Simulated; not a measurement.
# SnH+ (singlet): inputs that go wrong at distance Sn1–H2 = 5.905 Å

2 inputs are run for SnH+ (singlet) as typed; the log has to tell whether the result can be used and what must change.

The runs use an electronic-structure code, Gaussian basis; the settings change from run to run.

17 further runs of the same task are left out: 15 that didn't finish, 2 set aside as unsound or not needed.

### 1 The system

The geometry derives from a PBE0/def2-TZVP stationary point (not a proven minimum). One bond is set to the value named and the two fragments are kept rigid. No spin-orbit coupling is included. Elements past krypton take def2 core potentials.

2 atoms, charge 1, spin multiplicity 1.

Atoms are counted from 1 here; the program's logs count them from 0.

No contacts short enough for the rule that draws bonds.

### 2 Input 1

in.yaml

```yaml
crystal:
  periodic: [false, false, false]
  atoms:
    - {symbol: Sn, position_ang: [0.000000, 0.000000, 0.000000]}
    - {symbol: H, position_ang: [0.000000, 0.000000, 5.905000]}
basis:
  gaussian: {orbitals: def2-SVP}
total_charge: 1
correlation: {active_space: {window: {electrons: 2, orbitals: 2}}}
scf: {lower_state_search: light}
magnetization: {spin_polarized: true, initial_magnetization: 0}
```

Launch:

```
$ dft run in.yaml --threads 1 --pin off --events-out ev --progress --plain --max-ram 2393MiB
```

Standard output:

```text
Error: invalid value for `correlation.active_space`: it starts from restricted Hartree–Fock orbitals; set hamiltonian.xc: hf without magnetization.spin_polarized
```

Run time: 0.03 s. Hardware: 1 thread of Arm Neoverse V1, shared host.

What is wrong: The run was refused. An active space is asked on unrestricted orbitals. Cure: drop spin_polarized: true.

### 3 Input 2

in.yaml

```yaml
crystal:
  periodic: [false, false, false]
  atoms:
    - {symbol: Sn, position_ang: [0.000000, 0.000000, 0.000000]}
    - {symbol: H, position_ang: [0.000000, 0.000000, 5.905000]}
basis:
  gaussian: {orbitals: def2-TZVPP}
total_charge: 1
correlation: {method: sc_nevpt2, electrons: all, active_space: {window: {electrons: 2, orbitals: 2}, states: [{multiplicity: 1, irrep: 12, weights: [1]}]}}
scf: {lower_state_search: off}
```

Launched as before.

Standard output:

```text
Functional definition: HF
  name "HF"
  cite "Fock, Z. Phys. 61, 126 (1930) doi:10.1007/BF01340294"
  parent pbe
  exchange = exact_x
  correlation = 0
these checks for a lower state are left out or cut short: stability, starts, cluster_reference, orbital_swaps, neighbouring_geometries, increment
857 factors; integrals over basis functions are off by at most 1.8e-7 eV
mean field evaluation 1: about -5801.3905 eV, gradient 1.3e1 eV
mean field evaluation 2: about -5801.3904 eV, gradient 1.3e1 eV
mean field evaluation 4: about -5803.2937 eV, gradient 8.7e0 eV
mean field evaluation 8: about -5803.2937 eV, gradient 8.7e0 eV
mean field evaluation 16: about -5807.1955 eV, gradient 3.3e-1 eV
mean field -5807.27822893 eV, -213.4135385985 hartree, gradient 2.0e-6 eV, S^2 0.000000; 0 other end points of the search recorded, 0 dependent functions left out
reference -5807.27822893 eV, -213.4135385985 hartree; 11, 11 occupied and 53, 53 virtual orbitals, 857 factors
Error: the irrep 12 is not accepted for these orbitals, which take A1, B1, B2, A2, or 1 to 4
```

Wall time 1 s (1 thread of Arm Neoverse V1, shared host).

What is wrong: The run stopped with an error. The symmetry label isn't in the molecule's group. Cure: name an irrep that the log lists.

### 4 How the runs ended

| input | level | ended | cause | time |
| --- | --- | --- | --- | --- |
| 1 | CASSCF(2,2)/def2-SVP | refused | an active space is asked on unrestricted orbitals | 0.03 s |
| 2 | NEVPT2(2,2)/def2-TZVPP | stopped by an error | the symmetry label isn't in the molecule's group | 1 s |

1 refused, 1 stopped by an error.
